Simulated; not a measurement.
# GaSiH3 (singlet): correlated methods under varied settings

Aim: run GaSiH3 (singlet) at one geometry under a spread of methods and options, and see what each costs and gives.

The runs use an electronic-structure code, Gaussian basis; the settings change from run to run.

17 further runs of the same task are left out: 1 for a known fault of the program, 7 that didn't finish, 9 set aside as unsound or not needed.

## Step 1: The geometry

The geometry is a PBE0/def2-TZVP stationary point (not a proven minimum). No spin-orbit coupling is included. The filled d shell of Ga may be among the frozen orbitals whatever the setting's name suggests; the logs give the count.

5 atoms, charge 0, spin multiplicity 1.

Atoms are counted from 1 here; the program's logs count them from 0.

Bond lengths: Si1–Ga2 2.530 Å, Si1–H3 1.527 Å, Ga2–H4 1.582 Å, Ga2–H5 1.583 Å. Angles: Ga2–Si1–H3 91.5°, Si1–Ga2–H4 124.5°, Si1–Ga2–H5 119.7°, H4–Ga2–H5 115.8°.

## Step 2: CASSCF(2,3)/6-31G*

Input file in.yaml:

```yaml
crystal:
  periodic: [false, false, false]
  atoms:
    - {symbol: Si, position_ang: [0.000000, -0.091539, 1.814482]}
    - {symbol: Ga, position_ang: [0.000000, 0.015718, -0.713702]}
    - {symbol: H, position_ang: [0.000000, 1.431644, 1.919982]}
    - {symbol: H, position_ang: [0.000000, 1.356491, -1.553803]}
    - {symbol: H, position_ang: [0.000000, -1.324715, -1.555955]}
basis:
  gaussian: {orbitals: "6-31G*"}
correlation: {active_space: {window: {electrons: 2, orbitals: 3}, states: [{multiplicity: 1, weights: [1, 0.5, 1, 1]}]}}
output: {forces: true}
```

On the command line:

```
dft run in.yaml --threads 1 --pin off --events-out ev --progress --plain --max-ram 2393MiB
```

Log:

```text
Functional definition: HF
  name "HF"
  cite "Fock, Z. Phys. 61, 126 (1930) doi:10.1007/BF01340294"
  parent pbe
  exchange = exact_x
  correlation = 0
1026 factors; integrals over basis functions are off by at most 2.5e-7 eV
mean field evaluation 1: about -60232.6604 eV, gradient 1.0e1 eV
mean field evaluation 2: about -60232.6911 eV, gradient 1.0e1 eV
mean field evaluation 4: about -60233.3249 eV, gradient 1.9e0 eV
mean field evaluation 8: about -60233.3343 eV, gradient 8.1e-2 eV
mean field -60233.33442202 eV, -2213.5342123888 hartree, gradient 6.5e-6 eV, S^2 0.000000; 0 other end points of the search recorded, 0 dependent functions left out
reference -60233.33442202 eV, -2213.5342123888 hartree; 24, 24 occupied and 36, 36 virtual orbitals, 1026 factors
state -60233.29217498 eV, -2213.5326598385 hartree
state -60231.98629497 eV, -2213.4846696336 hartree
state -60230.22252014 eV, -2213.4198521040 hartree
state -60228.86870074 eV, -2213.3701001587 hartree
the calculation of the forces begins
Total energy: -60230.96472667 eV, -2213.4471276909 hartree
Atom 0 at     0.000000    -0.091539     1.814482 Å, force    -0.000000     1.036305    -0.417934 eV/Å
Atom 1 at     0.000000     0.015718    -0.713702 Å, force    -0.000000    -0.699554    -1.266729 eV/Å
Atom 2 at     0.000000     1.431644     1.919982 Å, force     0.000000    -0.450818     0.657860 eV/Å
Atom 3 at     0.000000     1.356491    -1.553803 Å, force     0.000000     0.265101     0.647919 eV/Å
Atom 4 at     0.000000    -1.324715    -1.555955 Å, force     0.000000    -0.151034     0.378884 eV/Å
Dipole moment:     0.000000     0.038869     0.364321 e Å
```

Run time: 5.5 s. Hardware: 1 thread of AMD EPYC, shared host.

From the report: 9 determinants; active occupations (of the averaged states) 1.00, 0.69, 0.31.

## Step 3: CCSDT on RHF/def2-SVP

Edit in.yaml of step 2 so:

```diff
@@ -9,4 +9,5 @@
 basis:
-  gaussian: {orbitals: "6-31G*"}
-correlation: {active_space: {window: {electrons: 2, orbitals: 3}, states: [{multiplicity: 1, weights: [1, 0.5, 1, 1]}]}}
-output: {forces: true}
+  gaussian: {orbitals: def2-SVP}
+magnetization: {spin_polarized: false}
+correlation: {method: ccsdt, electrons: outside_noble_gas}
+scf: {lower_state_search: off}
```

Launched as before.

Log, shortened:

```text
Functional definition: HF
  name "HF"
  cite "Fock, Z. Phys. 61, 126 (1930) doi:10.1007/BF01340294"
  parent pbe
[...]
1082 factors; integrals over basis functions are off by at most 2.0e-7 eV
[...]
mean field -60232.23444836 eV, -2213.4937891022 hartree, gradient 3.5e-6 eV, S^2 0.000000; 0 other end points of the search recorded, 0 dependent functions left out
19 core orbitals not correlated: weight in the atoms' cores, before any rotation towards them, 0.998 or more for the frozen orbitals, at most 0.001 for the correlated occupied ones
reference -60232.23444836 eV, -2213.4937891022 hartree; 5, 5 occupied and 41, 41 virtual orbitals, 1082 factors
second order -3.89962078 eV of doubles, -0.00000000 eV of singles
cycle   1  -4.67771269 eV  change   -7.8e-1 eV  update   8.3e-2
[...]
cycle  20  -5.17877449 eV  change   -1.0e-6 eV  update   7.2e-7
Total energy: -60237.41322285 eV, -2213.6841055545 hartree
Checks for a lower state left out: stability, starts, cluster_reference, orbital_swaps, neighbouring_geometries, increment
```

Run time: 17 s. Hardware: 1 thread of AMD EPYC, shared host.

From the report: correlation -5.1788 eV; T1 0.014; largest double amplitude 0.10.

## Step 4: NEVPT2(4,3)/cc-pVDZ

Edit in.yaml of step 3 so:

```diff
@@ -9,5 +9,5 @@
 basis:
-  gaussian: {orbitals: def2-SVP}
-magnetization: {spin_polarized: false}
-correlation: {method: ccsdt, electrons: outside_noble_gas}
-scf: {lower_state_search: off}
+  gaussian: {orbitals: cc-pVDZ}
+correlation: {method: sc_nevpt2, electrons: outside_noble_gas, active_space: {window: {electrons: 4, orbitals: 3}}}
+accuracy: high
+scf: {lower_state_search: full}
```

Same command.

Log, shortened:

```text
Functional definition: HF
  name "HF"
  cite "Fock, Z. Phys. 61, 126 (1930) doi:10.1007/BF01340294"
  parent pbe
[...]
1307 factors; integrals over basis functions are off by at most 4.5e-9 eV
[...]
mean field -60240.65441759 eV, -2213.8032172643 hartree, gradient 1.7e-8 eV, S^2 0.000000; 0 other end points of the search recorded, 0 dependent functions left out; unrestricted orbitals would lower it
reference -60240.65441759 eV, -2213.8032172643 hartree; 24, 24 occupied and 36, 36 virtual orbitals, 1307 factors
state -60241.18211376 eV, -2213.8226097408 hartree
state -60241.18211376 eV, -2213.8226097408 hartree; corrected -60244.56601157 eV, -2213.9469656918 hartree
state -60241.05384436 eV, -2213.8178959273 hartree
state -60241.05384436 eV, -2213.8178959273 hartree; corrected -60244.45154141 eV, -2213.9427589909 hartree
state -60241.18211376 eV, -2213.8226097408 hartree; corrected -60244.56601157 eV, -2213.9469656918 hartree
[...]
Total energy: -60244.56601157 eV, -2213.9469656918 hartree
```

Wall time 28 s (1 thread of AMD EPYC, shared host).

From the report: 5 determinants; active occupations 2.00, 1.92, 0.09.

## Step 5: BCCD on UHF/def2-SVP

Edit in.yaml of step 4 so:

```diff
@@ -9,5 +9,4 @@
 basis:
-  gaussian: {orbitals: cc-pVDZ}
-correlation: {method: sc_nevpt2, electrons: outside_noble_gas, active_space: {window: {electrons: 4, orbitals: 3}}}
-accuracy: high
-scf: {lower_state_search: full}
+  gaussian: {orbitals: def2-SVP, fitting: {mean_field: def2-universal-jkfit}}
+magnetization: {spin_polarized: true, initial_magnetization: 0}
+correlation: {method: bccd, electrons: outside_noble_gas}
```

The command is unchanged.

Log, shortened:

```text
Functional definition: HF
  name "HF"
  cite "Fock, Z. Phys. 61, 126 (1930) doi:10.1007/BF01340294"
  parent pbe
[...]
448 factors; integrals over basis functions are off by at most 4.0e-1 eV
[...]
mean field -60232.48333390 eV, -2213.5029354774 hartree, gradient 1.9e-6 eV, S^2 0.672947; 10 other end points of the search recorded, 0 dependent functions left out
determinant -60232.48333390 eV, -2213.5029354774 hartree, with singles and doubles -60237.18107466 eV, -2213.6755742659 hartree
determinant -60231.88805435 eV, -2213.4810593572 hartree, with singles and doubles -60236.57590517 eV, -2213.6533346974 hartree
determinant -60229.65991463 eV, -2213.3991767328 hartree, with singles and doubles -60234.51992182 eV, -2213.5777787029 hartree
determinant -60229.04759582 eV, -2213.3766744318 hartree, with singles and doubles -60234.43891934 eV, -2213.5748019166 hartree
19 core orbitals not correlated: weight in the atoms' cores, before any rotation towards them, 0.999 or more for the frozen orbitals, at most 0.001 for the correlated occupied ones
reference -60232.48333390 eV, -2213.5029354774 hartree; 5, 5 occupied and 41, 41 virtual orbitals, 448 factors
second order -3.58547464 eV of doubles, -0.00000000 eV of singles
cycle   1  -4.72540765 eV  change   -2.8e-2 eV  update   1.6e-2
[...]
cycle  22  -4.76785646 eV  change   -3.5e-7 eV  update   3.0e-6
Total energy: -60237.25119037 eV, -2213.6781509707 hartree
```

Wall time 27 s (1 thread of AMD EPYC, shared host).

From the report: ⟨S²⟩ of the determinant 0.673 (pure singlet: 0.00); correlation -4.7679 eV; largest double amplitude 0.08. The determinant is far from a pure spin state, so its energy mixes those of several spin states (harmless only where they are near-degenerate, as at dissociation).

## Step 6: CCSD on UHF/cc-pVDZ

Edit in.yaml of step 5 so:

```diff
@@ -9,4 +9,6 @@
 basis:
-  gaussian: {orbitals: def2-SVP, fitting: {mean_field: def2-universal-jkfit}}
+  gaussian: {orbitals: cc-pVDZ}
 magnetization: {spin_polarized: true, initial_magnetization: 0}
-correlation: {method: bccd, electrons: outside_noble_gas}
+hamiltonian: {pseudopotentials: {relativity: none}}
+correlation: {method: ccsd, electrons: valence}
+output: {forces: true}
```

Same command.

Log, shortened:

```text
Functional definition: HF
  name "HF"
  cite "Fock, Z. Phys. 61, 126 (1930) doi:10.1007/BF01340294"
  parent pbe
[...]
636 factors; integrals over basis functions are off by at most 1.3e-3 eV
[...]
mean field -60240.90740642 eV, -2213.8125144322 hartree, gradient 1.5e-6 eV, S^2 0.679288; 10 other end points of the search recorded, 0 dependent functions left out
determinant -60240.90740642 eV, -2213.8125144322 hartree, with singles and doubles -60246.22981466 eV, -2214.0081093275 hartree
determinant -60240.31192976 eV, -2213.7906310685 hartree, with singles and doubles -60245.61258359 eV, -2213.9854265039 hartree
determinant -60238.11102019 eV, -2213.7097491337 hartree, with singles and doubles -60243.60139722 eV, -2213.9115167682 hartree
determinant -60237.46692764 eV, -2213.6860791693 hartree, with singles and doubles -60243.49000925 eV, -2213.9074233356 hartree
[...]
reference -60240.90740642 eV, -2213.8125144322 hartree; 10, 10 occupied and 36, 36 virtual orbitals, 636 factors
second order -4.17233826 eV of doubles, -0.00000000 eV of singles
cycle   1  -5.32571363 eV  change   -3.3e-3 eV  update   1.1e-2
[...]
cycle  18  -5.38477412 eV  change    7.4e-7 eV  update   4.3e-7
[...]
Total energy: -60246.29218054 eV, -2214.0104012314 hartree
Atom 0 at     0.000000    -0.091539     1.814482 Å, force    -0.000000    -0.060807     0.138307 eV/Å
Atom 1 at     0.000000     0.015718    -0.713702 Å, force     0.000000    -0.032195    -0.175971 eV/Å
Atom 2 at     0.000000     1.431644     1.919982 Å, force     0.000000     0.091987     0.054350 eV/Å
Atom 3 at     0.000000     1.356491    -1.553803 Å, force    -0.000000     0.008717     0.001198 eV/Å
Atom 4 at     0.000000    -1.324715    -1.555955 Å, force    -0.000000    -0.007703    -0.017884 eV/Å
Dipole moment:     0.000000     0.031529     0.058590 e Å
```

Run time: 43 s. Hardware: 1 thread of AMD EPYC, shared host.

From the report: ⟨S²⟩ of the determinant 0.679 (pure singlet: 0.00); correlation -5.3848 eV; T1 0.067; largest double amplitude 0.07. The determinant is far from a pure spin state, so its energy mixes those of several spin states (harmless only where they are near-degenerate, as at dissociation).

## Step 7: CISD/cc-pVDZ

Edit in.yaml of step 6 so:

```diff
@@ -10,5 +10,4 @@
   gaussian: {orbitals: cc-pVDZ}
-magnetization: {spin_polarized: true, initial_magnetization: 0}
-hamiltonian: {pseudopotentials: {relativity: none}}
-correlation: {method: ccsd, electrons: valence}
+correlation: {active_space: {ras: {orbitals: [5, 0, 36], electrons: 10, max_holes: 2, max_particles: 2}, fixed_orbitals: true}}
+scf: {lower_state_search: off}
 output: {forces: true}
```

The command is unchanged.

Log, shortened:

```text
Functional definition: HF
  name "HF"
  cite "Fock, Z. Phys. 61, 126 (1930) doi:10.1007/BF01340294"
  parent pbe
[...]
636 factors; integrals over basis functions are off by at most 1.3e-3 eV
[...]
mean field -60240.65428960 eV, -2213.8032125609 hartree, gradient 1.4e-6 eV, S^2 0.000000; 0 other end points of the search recorded, 0 dependent functions left out
reference -60240.65428960 eV, -2213.8032125609 hartree; 24, 24 occupied and 36, 36 virtual orbitals, 636 factors
state -60245.30271043 eV, -2213.9740388753 hartree
[...]
Total energy: -60245.30271043 eV, -2213.9740388753 hartree
Atom 0 at     0.000000    -0.091539     1.814482 Å, force     0.000000    -0.011494     0.206061 eV/Å
Atom 1 at     0.000000     0.015718    -0.713702 Å, force    -0.000000    -0.025844    -0.108698 eV/Å
Atom 2 at     0.000000     1.431644     1.919982 Å, force    -0.000000     0.038190     0.047769 eV/Å
Atom 3 at     0.000000     1.356491    -1.553803 Å, force     0.000000     0.108730    -0.062509 eV/Å
Atom 4 at     0.000000    -1.324715    -1.555955 Å, force    -0.000000    -0.109582    -0.082622 eV/Å
Dipole moment:    -0.000000     0.035960     0.049386 e Å
Checks for a lower state left out: starts, cluster_reference, orbital_swaps, neighbouring_geometries, increment
```

Wall time 4.3 s (1 thread of AMD EPYC, shared host).

From the report: 26,001 determinants.

## Step 8: HF/6-31G*

Edit in.yaml of step 7 so:

```diff
@@ -9,5 +9,5 @@
 basis:
-  gaussian: {orbitals: cc-pVDZ}
-correlation: {active_space: {ras: {orbitals: [5, 0, 36], electrons: 10, max_holes: 2, max_particles: 2}, fixed_orbitals: true}}
-scf: {lower_state_search: off}
-output: {forces: true}
+  gaussian: {orbitals: "6-31G*", fitting: {mean_field: def2-universal-jkfit}}
+magnetization: {spin_polarized: false}
+hamiltonian: {xc: hf}
+output: {orbitals: {seedname: orbitals}}
```

Launched as before.

Log:

```text
Functional definition: HF
  name "HF"
  cite "Fock, Z. Phys. 61, 126 (1930) doi:10.1007/BF01340294"
  parent pbe
  exchange = exact_x
  correlation = 0
448 factors; integrals over basis functions are off by at most 9.1e-2 eV
mean field evaluation 1: about -60232.6930 eV, gradient 1.0e1 eV
mean field evaluation 2: about -60233.2605 eV, gradient 3.4e0 eV
mean field evaluation 4: about -60233.3281 eV, gradient 3.5e-1 eV
mean field -60233.33012988 eV, -2213.5340546557 hartree, gradient 7.6e-5 eV, S^2 0.000000; 0 other end points of the search recorded, 0 dependent functions left out
reference -60233.33012988 eV, -2213.5340546557 hartree; 24, 24 occupied and 36, 36 virtual orbitals, 448 factors
Total energy: -60233.33012988 eV, -2213.5340546557 hartree
```

It took 0.7 s on 1 thread of AMD EPYC, shared host.

## Step 9: CCSD on UHF/def2-SVP

Edit in.yaml of step 8 so:

```diff
@@ -9,5 +9,5 @@
 basis:
-  gaussian: {orbitals: "6-31G*", fitting: {mean_field: def2-universal-jkfit}}
-magnetization: {spin_polarized: false}
-hamiltonian: {xc: hf}
-output: {orbitals: {seedname: orbitals}}
+  gaussian: {orbitals: def2-SVP}
+magnetization: {spin_polarized: true, initial_magnetization: 0}
+correlation: {method: ccsd, electrons: valence}
+output: {forces: true}
```

Launched as before.

Log, shortened:

```text
Functional definition: HF
  name "HF"
  cite "Fock, Z. Phys. 61, 126 (1930) doi:10.1007/BF01340294"
  parent pbe
[...]
646 factors; integrals over basis functions are off by at most 1.4e-3 eV
[...]
mean field -60232.48457417 eV, -2213.5029810565 hartree, gradient 2.1e-6 eV, S^2 0.673084; 10 other end points of the search recorded, 0 dependent functions left out
determinant -60232.48457417 eV, -2213.5029810565 hartree, with singles and doubles -60240.84785731 eV, -2213.8103260429 hartree
determinant -60231.88945781 eV, -2213.4811109336 hartree, with singles and doubles -60240.22948337 eV, -2213.7876012199 hartree
determinant -60229.66162927 eV, -2213.3992397446 hartree, with singles and doubles -60238.20795887 eV, -2213.7133115645 hartree
determinant -60229.04915644 eV, -2213.3767317832 hartree, with singles and doubles -60238.09065679 eV, -2213.7090007927 hartree
[...]
reference -60232.48457417 eV, -2213.5029810565 hartree; 10, 10 occupied and 41, 41 virtual orbitals, 646 factors
second order -7.65989716 eV of doubles, -0.00000000 eV of singles
cycle   1  -8.36515420 eV  change   -1.9e-3 eV  update   1.2e-2
[...]
cycle  18  -8.43310593 eV  change    1.8e-6 eV  update   4.8e-7
[...]
Total energy: -60240.91768011 eV, -2213.8128919834 hartree
Atom 0 at     0.000000    -0.091539     1.814482 Å, force     0.000000     0.102171     0.007914 eV/Å
Atom 1 at     0.000000     0.015718    -0.713702 Å, force    -0.000000    -0.041131    -0.109970 eV/Å
Atom 2 at     0.000000     1.431644     1.919982 Å, force    -0.000000    -0.065397     0.039004 eV/Å
Atom 3 at     0.000000     1.356491    -1.553803 Å, force     0.000000    -0.051044     0.041934 eV/Å
Atom 4 at     0.000000    -1.324715    -1.555955 Å, force     0.000000     0.055400     0.021118 eV/Å
Dipole moment:    -0.000000     0.035444     0.058744 e Å
```

Wall time 53 s (1 thread of AMD EPYC, shared host).

From the report: ⟨S²⟩ of the determinant 0.673 (pure singlet: 0.00); correlation -8.4331 eV; T1 0.067; largest double amplitude 0.07. The determinant is far from a pure spin state, so its energy mixes those of several spin states (harmless only where they are near-degenerate, as at dissociation).

## Step 10: CCSDT(Q)/B on RHF/cc-pVDZ

Edit in.yaml of step 9 so:

```diff
@@ -9,5 +9,4 @@
 basis:
-  gaussian: {orbitals: def2-SVP}
-magnetization: {spin_polarized: true, initial_magnetization: 0}
-correlation: {method: ccsd, electrons: valence}
-output: {forces: true}
+  gaussian: {orbitals: cc-pVDZ, point_charges: [{charge: -0.50, position_ang: [3.336, 0.846, -0.525]}]}
+magnetization: {spin_polarized: false}
+correlation: {method: ccsdt_q_b, electrons: outside_noble_gas}
```

The command is unchanged.

Log, shortened:

```text
Functional definition: HF
  name "HF"
  cite "Fock, Z. Phys. 61, 126 (1930) doi:10.1007/BF01340294"
  parent pbe
[...]
1188 factors; integrals over basis functions are off by at most 2.3e-7 eV
[...]
mean field -60240.99355146 eV, -2213.8156802043 hartree, gradient 1.8e-6 eV, S^2 0.000000; 1 other end points of the search recorded, 0 dependent functions left out; unrestricted orbitals would lower it
determinant -60240.99355146 eV, -2213.8156802043 hartree, with singles and doubles -60246.05250506 eV, -2214.0015933198 hartree
determinant -60237.55435499 eV, -2213.6892920652 hartree, with singles and doubles -60242.99433437 eV, -2213.8892076200 hartree
19 core orbitals not correlated: weight in the atoms' cores, before any rotation towards them, 0.999 or more for the frozen orbitals, at most 0.001 for the correlated occupied ones
reference -60240.99355146 eV, -2213.8156802043 hartree; 5, 5 occupied and 36, 36 virtual orbitals, 1188 factors
second order -3.90657549 eV of doubles, -0.00000000 eV of singles
cycle   1  -4.70737479 eV  change   -8.0e-1 eV  update   8.3e-2
[...]
cycle  20  -5.20741783 eV  change   -9.2e-7 eV  update   7.2e-7
perturbative correction -0.00662578 eV, -0.0002434930 hartree
Total energy: -60246.20759507 eV, -2214.0072927727 hartree
```

Wall time 27 s (1 thread of AMD EPYC, shared host); peak memory 0.3 GiB.

From the report: correlation -5.2140 eV; T1 0.014; largest double amplitude 0.10.

## Step 11: All runs side by side

Where basis and cores are those of an earlier RCCSDT(Q)/cc-pVDZ run (-60245.8954 eV), and the state is the same kind, the miss against it is given.

```tsv
level	correlated	functions	energy (eV)	from RCCSDT(Q) (meV)	time
CASSCF(2,3)/6-31G* (mean of several states)		60	-60230.9647		5.5 s
CCSDT on RHF/def2-SVP	outside noble gas	65	-60237.4132		17 s
NEVPT2(4,3)/cc-pVDZ	outside noble gas	60	-60244.5660	1329.4	28 s
BCCD on UHF/def2-SVP	outside noble gas	65	-60237.2512		27 s
CCSD on UHF/cc-pVDZ	valence	60	-60246.2922		43 s
CISD/cc-pVDZ	outside noble gas	60	-60245.3027	592.7	4.3 s
HF/6-31G*		60	-60233.3301		0.7 s
CCSD on UHF/def2-SVP	valence	65	-60240.9177		53 s
CCSDT(Q)/B on RHF/cc-pVDZ (beside a point charge)	outside noble gas	60	-60246.2076		27 s
```

## Step 12: Outcome

| quantity | value |
| --- | --- |
| runs | 9 |
| quickest | HF/6-31G*, 0.7 s |
| slowest | CCSD on UHF/def2-SVP, 53 s |

In words: Total energies in different bases, with other cores or another treatment of relativity can't be set against each other. CCSD on UHF/def2-SVP took 76 times as long as HF/6-31G*; the jobs differ in more than the method. Among the correlated runs with a miss given, it spans +593 to +1329 meV.
